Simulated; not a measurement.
# F₂H₂S₂Si: one molecule under many settings, part 2 of 2

Gaussian basis; the settings change from run to run.

**9. CAM-B3LYP/cc-pVTZ-DK**

Options: D3(BJ) dispersion.

The input, in.yaml:

```yaml
crystal:
  periodic: [false, false, false]
  atoms:
    - {symbol: F, position_ang: [0.824430, -1.487559, 1.053177]}
    - {symbol: Si, position_ang: [0.178552, -0.419452, 0.080561]}
    - {symbol: F, position_ang: [-0.855631, -1.226506, -0.808872]}
    - {symbol: S, position_ang: [-0.869891, 1.095100, 1.097648]}
    - {symbol: S, position_ang: [1.782386, 0.378262, -1.016799]}
    - {symbol: H, position_ang: [-1.983666, 0.349107, 1.217054]}
    - {symbol: H, position_ang: [0.985118, 1.243047, -1.668470]}
basis:
  gaussian: {orbitals: cc-pVTZ-DK}
hamiltonian: {xc: {name: CAM-B3LYP}, dispersion: d3bj}
output: {forces: true}
```

Run with:

```sh
$ dft run in.yaml --threads 4 --pin off --events-out ev --progress --plain --max-ram 10444MiB
```

What it wrote:

```text
Functional definition: CAM-B3LYP
  name "CAM-B3LYP"
  cite "Yanai, Tew & Handy, Chem. Phys. Lett. 393, 51 (2004) doi:10.1016/j.cplett.2004.06.011"
  cite "Iikura, Tsuneda, Yanai & Hirao, J. Chem. Phys. 115, 3540 (2001) doi:10.1063/1.1383587"
  cite "Becke, Phys. Rev. A 38, 3098 (1988) doi:10.1103/PhysRevA.38.3098"
  cite "Lee, Yang & Parr, Phys. Rev. B 37, 785 (1988) doi:10.1103/PhysRevB.37.785"
  cite "Vosko, Wilk & Nusair, Can. J. Phys. 58, 1200 (1980) doi:10.1139/p80-159"
  parameter alpha = 0.19
  parameter beta = 0.46
  parameter omega = 0.33/bohr
  parameter ac = 0.81
  # Exact exchange under (alpha + beta erf(omega r))/r, Becke's under what is left of 1/r.
  exchange = (1 - alpha - beta)*b88_x + beta*b88_x_sr(omega) + alpha*exact_x + beta*exact_x_lr(omega)
  correlation = (1 - ac)*vwn5_c + ac*lyp_c
1269 factors; their error is unknown
249 factors; integrals over basis functions are off by at most 1.2e-5 eV
mean field evaluation 1: about -35100.7489 eV, gradient 4.6e1 eV
mean field evaluation 2: about -35099.3285 eV, gradient 6.0e1 eV
mean field evaluation 4: about -35103.8170 eV, gradient 1.1e0 eV
mean field evaluation 8: about -35103.8426 eV, gradient 1.7e-1 eV
mean field evaluation 16: about -35103.8426 eV, gradient 4.8e-5 eV
mean field -35103.84263394 eV, -1290.0424225580 hartree, gradient 4.8e-5 eV, S^2 0.000000; 0 other end points of the search recorded, 0 dependent functions left out
the calculation of the forces begins
reference -35103.84274839 eV, -1290.0424267642 hartree; 33, 33 occupied and 157, 157 virtual orbitals, 1269 factors
Total energy: -35104.01850277 eV, -1290.0488856186 hartree
Relativity: scalar
Atom 0 at     0.824430    -1.487559     1.053177 Å, force     0.093858    -0.181402     0.168894 eV/Å
Atom 1 at     0.178552    -0.419452     0.080561 Å, force     0.082775     0.197983    -0.003109 eV/Å
Atom 2 at    -0.855631    -1.226506    -0.808872 Å, force    -0.160902    -0.122873    -0.139169 eV/Å
Atom 3 at    -0.869891     1.095100     1.097648 Å, force    -0.113003     0.008875     0.052329 eV/Å
Atom 4 at     1.782386     0.378262    -1.016799 Å, force     0.021995     0.056172    -0.089579 eV/Å
Atom 5 at    -1.983666     0.349107     1.217054 Å, force     0.018385     0.046903     0.015608 eV/Å
Atom 6 at     0.985118     1.243047    -1.668470 Å, force     0.056892    -0.005659    -0.004973 eV/Å
Dipole moment:    -0.189455     0.242709    -0.083789 e Å
```

It took 3.4 s on 4 threads of Arm Neoverse V1, shared host; peak memory 0.62 GiB.

Largest force 0.265 eV/Å, dipole 1.53 D.

**10. B2PLYP/pcseg-2**

Set apart from the defaults: high accuracy.

Edit in.yaml of step 9 so:

```diff
@@ -11,4 +11,5 @@
 basis:
-  gaussian: {orbitals: cc-pVTZ-DK}
-hamiltonian: {xc: {name: CAM-B3LYP}, dispersion: d3bj}
+  gaussian: {orbitals: pcseg-2}
+hamiltonian: {xc: {name: B2PLYP}}
+accuracy: high
 output: {forces: true}
```

Launched as before.

What it wrote:

```text
Functional definition: B2PLYP
  name "B2PLYP"
  cite "Grimme, J. Chem. Phys. 124, 034108 (2006) doi:10.1063/1.2148954"
  cite "Becke, Phys. Rev. A 38, 3098 (1988) doi:10.1103/PhysRevA.38.3098"
  cite "Lee, Yang & Parr, Phys. Rev. B 37, 785 (1988) doi:10.1103/PhysRevB.37.785"
  parameter a = 0.53
  parameter c = 0.27
  exchange = (1 - a)*b88_x + a*exact_x
  correlation = (1 - c)*lyp_c + c*(mp2_os + mp2_ss)
3345 factors; integrals over basis functions are off by at most 7.1e-9 eV
mean field evaluation 1: about -34999.7049 eV, gradient 4.2e1 eV
mean field evaluation 2: about -34999.7948 eV, gradient 4.2e1 eV
mean field evaluation 4: about -35002.5093 eV, gradient 2.8e0 eV
mean field evaluation 8: about -35002.5320 eV, gradient 1.5e-1 eV
mean field evaluation 16: about -35002.5321 eV, gradient 5.9e-5 eV
mean field -35002.53212451 eV, -1286.3193300075 hartree, gradient 4.3e-8 eV, S^2 0.000000; 0 other end points of the search recorded, 0 dependent functions left out
17 core orbitals not correlated: weight in the atoms' cores, before any rotation towards them, 1.000 or more for the frozen orbitals, at most 0.000 for the correlated occupied ones
reference -35002.53215077 eV, -1286.3193309724 hartree; 16, 16 occupied and 157, 157 virtual orbitals, 3345 factors
second order -30.45379636 eV of doubles, -0.00000000 eV of singles
the calculation of the forces begins
Total energy: -35010.75467579 eV, -1286.6215031933 hartree
Atom 0 at     0.824430    -1.487559     1.053177 Å, force    -0.003731    -0.026874     0.028423 eV/Å
Atom 1 at     0.178552    -0.419452     0.080561 Å, force     0.028983     0.019783     0.006831 eV/Å
Atom 2 at    -0.855631    -1.226506    -0.808872 Å, force    -0.019029    -0.018492    -0.028307 eV/Å
Atom 3 at    -0.869891     1.095100     1.097648 Å, force    -0.164166    -0.054282     0.048158 eV/Å
Atom 4 at     1.782386     0.378262    -1.016799 Å, force    -0.044770     0.089119    -0.110776 eV/Å
Atom 5 at    -1.983666     0.349107     1.217054 Å, force     0.113890     0.075437    -0.001738 eV/Å
Atom 6 at     0.985118     1.243047    -1.668470 Å, force     0.088823    -0.084692     0.057410 eV/Å
Dipole moment:    -0.201676     0.254824    -0.088194 e Å
```

It took 32 s on 4 threads of Arm Neoverse V1, shared host; peak memory 1.1 GiB.

Largest force 0.179 eV/Å, dipole 1.62 D.

**11. All runs side by side**

| level | charge | multiplicity | geometry | functions | energy (eV) | time |
| --- | --- | --- | --- | --- | --- | --- |
| CCSD/def2-TZVPP | 0 | 1 | relaxed | 216 | -34976.922 | 25 s |
| wB97/ANO-RCC-VTZP | 0 | 1 | relaxed | 190 | -35104.068 | 13 s |
| PBE0/def2-TZVPP | 1 | 2 | shaken | 216 | -34993.377 | 14 s |
| wPBEh/aug-pcseg-2 | 1 | 2 | relaxed | 288 | -34999.779 | 37 s |
| wB97X/STO-3G | 0 | 1 | scaled | 39 | -34597.233 | 0.65 s |
| PBE-QIDH/6-31G* | 0 | 3 | shaken | 91 | -34985.643 | 2.6 s |
| PBE0/def2-mTZVP | 0 | 1 | shaken, point charge | 110 | -35005.439 | 2.4 s |
| CAM-B3LYP/cc-pVTZ-DK | 0 | 1 | relaxed | 190 | -35104.019 | 3.4 s |
| B2PLYP/pcseg-2 | 0 | 1 | relaxed | 190 | -35010.755 | 32 s |

**12. Results**

This closing draws on all 2 parts.

| quantity | value |
| --- | --- |
| runs | 9 |
| quickest | wB97X/STO-3G, 0.65 s |
| slowest | wPBEh/aug-pcseg-2, 37 s |
| spread of total energies, same state and geometry | 127.1 eV |
| dipole, same state and geometry | 1.53 to 1.62 D |

What this shows: wPBEh/aug-pcseg-2 took 57 times as long as wB97X/STO-3G. The jobs differ in tasks and options as well as level. Total energies at one charge and spin differ by 127 eV between levels, so only differences within one level mean anything. Some of these runs are scalar-relativistic and others not, which shifts the totals of all-electron atoms past neon by eV; core potentials, where a basis has them, take the core out of the total altogether. At the PBE0-D4/def2-TZVP geometry and in the same state, runs without warnings or point charges leave forces up to 0.72 eV/Å (wB97/ANO-RCC-VTZP). At that geometry and state the dipole changes by 6 % between the lowest and highest value.
